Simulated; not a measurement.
# CH₆FNOSi: single points with varied inputs, part 2 of 2

Gaussian basis; the settings change from run to run.

## 7. wPBEh/pcseg-2

Options: charge +1, multiplicity 2, relativity set to none.

in.yaml

```yaml
crystal:
  periodic: [false, false, false]
  atoms:
    - {symbol: N, position_ang: [-0.444034, 1.658509, 0.060338]}
    - {symbol: Si, position_ang: [-0.964307, 0.050770, -0.034959]}
    - {symbol: F, position_ang: [-1.719167, -0.481004, 1.279912]}
    - {symbol: C, position_ang: [0.571654, -0.999404, -0.291307]}
    - {symbol: O, position_ang: [1.608678, -0.458060, 0.518839]}
    - {symbol: H, position_ang: [-1.072398, 2.442387, 0.099629]}
    - {symbol: H, position_ang: [0.445674, 1.852161, 0.492676]}
    - {symbol: H, position_ang: [-1.955160, -0.110133, -1.125134]}
    - {symbol: H, position_ang: [0.840304, -0.979498, -1.357254]}
    - {symbol: H, position_ang: [0.354167, -2.043583, -0.028704]}
    - {symbol: H, position_ang: [2.399990, -0.989247, 0.406663]}
basis:
  gaussian: {orbitals: pcseg-2}
total_charge: 1
magnetization: {spin_polarized: true, initial_magnetization: 1}
hamiltonian: {xc: {name: wPBEh}, pseudopotentials: {relativity: none}}
```

Command:

```sh
$ dft run in.yaml --threads 4 --pin off --events-out ev --progress --plain --max-ram 10444MiB
```

The program printed (excerpt; [...] marks lines left out):

```text
Functional definition: wPBEh
  name "wPBEh"
  cite "Heyd, Scuseria & Ernzerhof, J. Chem. Phys. 118, 8207 (2003) doi:10.1063/1.1564060"
  cite "Krukau, Vydrov, Izmaylov & Scuseria, J. Chem. Phys. 125, 224106 (2006) doi:10.1063/1.2404663"
  cite "Heyd & Scuseria, J. Chem. Phys. 120, 7274 (2004) doi:10.1063/1.1668634"
  cite "Ernzerhof & Perdew, J. Chem. Phys. 109, 3313 (1998) doi:10.1063/1.476928"
  cite "Perdew, Burke & Ernzerhof, Phys. Rev. Lett. 77, 3865 (1996) doi:10.1103/PhysRevLett.77.3865"
  parent pbe
[...]
1228 factors; their error is unknown
96 factors; integrals over basis functions are off by at most 4.0e-7 eV
[...]
mean field -15252.38837255 eV, -560.5149342509 hartree, gradient 2.2e-5 eV, S^2 0.756884; 6 other end points of the search recorded, 0 dependent functions left out
reference -15252.38841405 eV, -560.5149357763 hartree; 25, 24 occupied and 213, 214 virtual orbitals, 1228 factors
Total energy: -15252.38841405 eV, -560.5149357763 hartree
```

Wall time 8 s (4 threads of AMD EPYC 9R45, shared host); peak memory 0.84 GiB.

⟨S²⟩ 0.757.

## 8. PBE0-DH/pcseg-2

This run has atoms shaken by 0.08 Å.

in.yaml

```yaml
crystal:
  periodic: [false, false, false]
  atoms:
    - {symbol: N, position_ang: [-0.576469, 1.533339, 0.003313]}
    - {symbol: Si, position_ang: [-1.021959, 0.100619, 0.070179]}
    - {symbol: F, position_ang: [-1.638263, -0.467835, 1.256021]}
    - {symbol: C, position_ang: [0.598903, -1.008819, -0.411075]}
    - {symbol: O, position_ang: [1.572026, -0.551270, 0.491175]}
    - {symbol: H, position_ang: [-1.107936, 2.388268, 0.139975]}
    - {symbol: H, position_ang: [0.517815, 1.987749, 0.516616]}
    - {symbol: H, position_ang: [-1.785973, -0.178684, -0.975646]}
    - {symbol: H, position_ang: [0.925845, -0.999138, -1.421749]}
    - {symbol: H, position_ang: [0.290299, -2.023951, -0.046907]}
    - {symbol: H, position_ang: [2.385425, -0.946871, 0.289652]}
basis:
  gaussian: {orbitals: pcseg-2}
hamiltonian: {xc: {name: PBE0-DH}}
```

The command is unchanged.

The program printed (excerpt; [...] marks lines left out):

```text
Functional definition: PBE0-DH
  name "PBE0-DH"
  cite "Brémond & Adamo, J. Chem. Phys. 135, 024106 (2011) doi:10.1063/1.3604569"
  cite "Perdew, Burke & Ernzerhof, Phys. Rev. Lett. 77, 3865 (1996) doi:10.1103/PhysRevLett.77.3865"
[...]
1406 factors; integrals over basis functions are off by at most 1.1e-3 eV
[...]
mean field -15253.42664136 eV, -560.5530899262 hartree, gradient 2.6e-6 eV, S^2 0.000000; 0 other end points of the search recorded, 0 dependent functions left out
9 core orbitals not correlated: weight in the atoms' cores, before any rotation towards them, 1.000 or more for the frozen orbitals, at most 0.000 for the correlated occupied ones
reference -15253.42666605 eV, -560.5530908333 hartree; 16, 16 occupied and 213, 213 virtual orbitals, 1406 factors
second order -32.24048033 eV of doubles, -0.00000000 eV of singles
Total energy: -15257.45672609 eV, -560.7011928081 hartree
```

Wall time 2.1 s (4 threads of AMD EPYC 9R45, shared host); peak memory 0.59 GiB.

## 9. wB97X/aug-cc-pVTZ

Options: charge -1, multiplicity 2.

in.yaml

```yaml
crystal:
  periodic: [false, false, false]
  atoms:
    - {symbol: N, position_ang: [-0.444034, 1.658509, 0.060338]}
    - {symbol: Si, position_ang: [-0.964307, 0.050770, -0.034959]}
    - {symbol: F, position_ang: [-1.719167, -0.481004, 1.279912]}
    - {symbol: C, position_ang: [0.571654, -0.999404, -0.291307]}
    - {symbol: O, position_ang: [1.608678, -0.458060, 0.518839]}
    - {symbol: H, position_ang: [-1.072398, 2.442387, 0.099629]}
    - {symbol: H, position_ang: [0.445674, 1.852161, 0.492676]}
    - {symbol: H, position_ang: [-1.955160, -0.110133, -1.125134]}
    - {symbol: H, position_ang: [0.840304, -0.979498, -1.357254]}
    - {symbol: H, position_ang: [0.354167, -2.043583, -0.028704]}
    - {symbol: H, position_ang: [2.399990, -0.989247, 0.406663]}
basis:
  gaussian: {orbitals: aug-cc-pVTZ}
total_charge: -1
magnetization: {spin_polarized: true, initial_magnetization: 1}
hamiltonian: {xc: {name: wB97X}}
output: {forces: true}
```

The command is unchanged.

The program printed (excerpt; [...] marks lines left out):

```text
Functional definition: wB97X
  name "wB97X"
  cite "Chai & Head-Gordon, J. Chem. Phys. 128, 084106 (2008) doi:10.1063/1.2834918"
  cite "Becke, J. Chem. Phys. 107, 8554 (1997) doi:10.1063/1.475007"
[...]
  # The coefficients of nought are those of the uniform gas.
[...]
      + exact_x_lr(omega)
[...]
      + integral(e_c_pw_opposite_spin*poly(b97_u_opposite, 1, cos1, cos2, cos3, cos4))
1548 factors; their error is unknown
542 factors; integrals over basis functions are off by at most 1.6e-5 eV
[...]
a density is far from that of the atoms, so the factors are made again for it
2178 factors; integrals over basis functions are off by at most 9.9e-4 eV
547 factors; integrals over basis functions are off by at most 1.6e-5 eV
mean field -15269.76116612 eV, -561.1533726391 hartree, gradient 2.1e-6 eV, S^2 0.750459; 0 other end points of the search recorded, 0 dependent functions left out
[...]
Atom 1 at    -0.964307     0.050770    -0.034959 Å, force     0.745294    -0.339612    -0.566047 eV/Å
Atom 2 at    -1.719167    -0.481004     1.279912 Å, force    -0.422384    -0.110649     0.499039 eV/Å
Atom 3 at     0.571654    -0.999404    -0.291307 Å, force    -0.243695     0.044504    -0.038084 eV/Å
Atom 4 at     1.608678    -0.458060     0.518839 Å, force    -0.281624     0.123039     0.039201 eV/Å
Atom 5 at    -1.072398     2.442387     0.099629 Å, force     0.046933    -0.017423    -0.002494 eV/Å
Atom 6 at     0.445674     1.852161     0.492676 Å, force     0.015488    -0.048124    -0.060963 eV/Å
Atom 7 at    -1.955160    -0.110133    -1.125134 Å, force    -0.101400     0.048230     0.029913 eV/Å
Atom 8 at     0.840304    -0.979498    -1.357254 Å, force     0.044374    -0.054322     0.075712 eV/Å
Atom 9 at     0.354167    -2.043583    -0.028704 Å, force     0.063693     0.048224    -0.043511 eV/Å
Atom 10 at     2.399990    -0.989247     0.406663 Å, force     0.256093    -0.120278    -0.051091 eV/Å
Dipole moment:    -2.580980     1.279179     0.361580 e Å
```

Wall time 1.7 min (4 threads of AMD EPYC 9R45, shared host); peak memory 2.9 GiB.

Largest force 0.996 eV/Å, ⟨S²⟩ 0.750.

## 10. PBE0-DH/cc-pVDZ

Options: the search for lower states set to light.

Changes to in.yaml since step 9:

```diff
@@ -15,6 +15,5 @@
 basis:
-  gaussian: {orbitals: aug-cc-pVTZ}
-total_charge: -1
-magnetization: {spin_polarized: true, initial_magnetization: 1}
-hamiltonian: {xc: {name: wB97X}}
+  gaussian: {orbitals: cc-pVDZ}
+hamiltonian: {xc: {name: PBE0-DH}}
+scf: {lower_state_search: light}
 output: {forces: true}
```

Launched as before.

The program printed (excerpt; [...] marks lines left out):

```text
Functional definition: PBE0-DH
  name "PBE0-DH"
  cite "Brémond & Adamo, J. Chem. Phys. 135, 024106 (2011) doi:10.1063/1.3604569"
  cite "Perdew, Burke & Ernzerhof, Phys. Rev. Lett. 77, 3865 (1996) doi:10.1103/PhysRevLett.77.3865"
[...]
964 factors; integrals over basis functions are off by at most 1.3e-3 eV
[...]
mean field -15252.91766880 eV, -560.5343855296 hartree, gradient 3.4e-6 eV, S^2 0.000000; 0 other end points of the search recorded, 0 dependent functions left out
9 core orbitals not correlated: weight in the atoms' cores, before any rotation towards them, 1.000 or more for the frozen orbitals, at most 0.000 for the correlated occupied ones
reference -15252.91768617 eV, -560.5343861677 hartree; 16, 16 occupied and 79, 79 virtual orbitals, 964 factors
second order -25.94815086 eV of doubles, -0.00000000 eV of singles
[...]
Atom 1 at    -0.964307     0.050770    -0.034959 Å, force     0.630986     0.122827    -1.191576 eV/Å
Atom 2 at    -1.719167    -0.481004     1.279912 Å, force    -0.744956    -0.521203     1.302401 eV/Å
Atom 3 at     0.571654    -0.999404    -0.291307 Å, force     0.354398     0.067259     0.187741 eV/Å
Atom 4 at     1.608678    -0.458060     0.518839 Å, force    -0.219211     0.085577    -0.024681 eV/Å
Atom 5 at    -1.072398     2.442387     0.099629 Å, force    -0.109451     0.121455     0.053131 eV/Å
Atom 6 at     0.445674     1.852161     0.492676 Å, force     0.128393    -0.013844     0.106168 eV/Å
Atom 7 at    -1.955160    -0.110133    -1.125134 Å, force    -0.067737    -0.019740    -0.069229 eV/Å
Atom 8 at     0.840304    -0.979498    -1.357254 Å, force     0.014092    -0.007443    -0.171207 eV/Å
Atom 9 at     0.354167    -2.043583    -0.028704 Å, force    -0.060593    -0.163217     0.017948 eV/Å
Atom 10 at     2.399990    -0.989247     0.406663 Å, force    -0.076759    -0.033537    -0.057245 eV/Å
Dipole moment:     0.351623     0.039338    -0.271613 e Å
```

It took 1.7 s on 4 threads of AMD EPYC 9R45, shared host; peak memory 0.25 GiB.

Largest force 1.588 eV/Å, dipole 2.14 D.

## 11. All runs side by side

```tsv
level	charge	multiplicity	geometry	functions	energy (eV)	time
BHLYP/def2-SVPD	-1	2	relaxed	158	-15256.062	8 s
CAM-B3LYP/pcseg-2	0	1	shaken	238	-15270.061	1.6 s
r2SCAN/x2c-TZVPPall	0	1	relaxed	250	-15289.730	1.3 s
rPW86-PBE/x2c-TZVPPall	0	1	relaxed	250	-15316.295	2.2 s
RPBE/def2-SVPD	0	1	shaken	158	-15260.708	3.3 s
wPBEh/pcseg-2	1	2	relaxed	238	-15252.388	8 s
PBE0-DH/pcseg-2	0	1	shaken	238	-15257.457	2.1 s
wB97X/aug-cc-pVTZ	-1	2	relaxed	372	-15269.761	1.7 min
PBE0-DH/cc-pVDZ	0	1	relaxed	104	-15256.161	1.7 s
```

## 12. Outcome

This closing draws on all 2 parts.

| quantity | value |
| --- | --- |
| runs | 9 |
| quickest | r2SCAN/x2c-TZVPPall, 1.3 s |
| slowest | wB97X/aug-cc-pVTZ, 1.7 min |
| spread of total energies, same state and geometry | 60.1 eV |
| dipole, same state and geometry | 1.96 to 2.14 D |

In words: Run time spans a factor of 77, from r2SCAN/x2c-TZVPPall to wB97X/aug-cc-pVTZ. The jobs differ in tasks and options as well as level. The totals spread over 60 eV; they can't be compared across methods or bases. Some of these runs are scalar-relativistic and others not, which shifts the totals of all-electron atoms past neon by eV; core potentials, where a basis has them, take the core out of the total altogether. At the PBE0-D4/def2-TZVP geometry and in the same state, runs without warnings or point charges leave forces up to 1.59 eV/Å (PBE0-DH/cc-pVDZ), against 5.4 eV/Å where the atoms were moved.
